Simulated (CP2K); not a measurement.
IrRu: equation of state with PBE

IrRu:

```
CELL_PARAMETERS angstrom
2.72491 0.00000 0.00000
-1.36246 2.35984 0.00000
0.00000 0.00000 4.33070
ATOMIC_POSITIONS crystal
Ir 0.00000 0.00000 0.50000
Ru 0.66667 0.33333 0.00000
```

The cell comes from a database or a generator and needn't be the stable form of this composition.

* Program: CP2K 2026.2
* Task: equation of state
* Functional: PBE
* Potentials or basis: POTENTIAL_UZH Ir GTH-PBE-q17, Ru GTH-PBE-q16; TZVP-MOLOPT-PBE-GTH basis
* Density cutoff: 6123 eV
* k mesh: 11 × 11 × 6
* Occupations: fermi-dirac, width 0.05 eV
* Spin: no spin polarisation

```
Equilibrium volume                        : 14.15 Å³/atom
Bulk modulus at fixed shape and positions : 334 GPa
Pressure derivative of the bulk modulus   : 5.0
```

Energy against volume, from the lowest point:
| volume (Å³/atom) | energy (meV/atom) |
| --- | --- |
| 13.089 | 96.93 |
| 13.367 | 50.53 |
| 13.645 | 20.05 |
| 13.924 | 3.73 |
| 14.202 | 0.00 |
| 14.481 | 7.45 |
| 14.759 | 24.84 |

All runs of the series together: 14 min on 1 thread of Arm Neoverse V2, with other jobs on the host.

Caveat: the cell was scaled at fixed shape and fractional positions, which overstates the stiffness of a crystal with free parameters, most of all of layers and chains; the basis of atomic orbitals isn't converged, which shifts pressures, moduli and gaps. The run has no spin-orbit coupling, so splittings on Ir are missing.
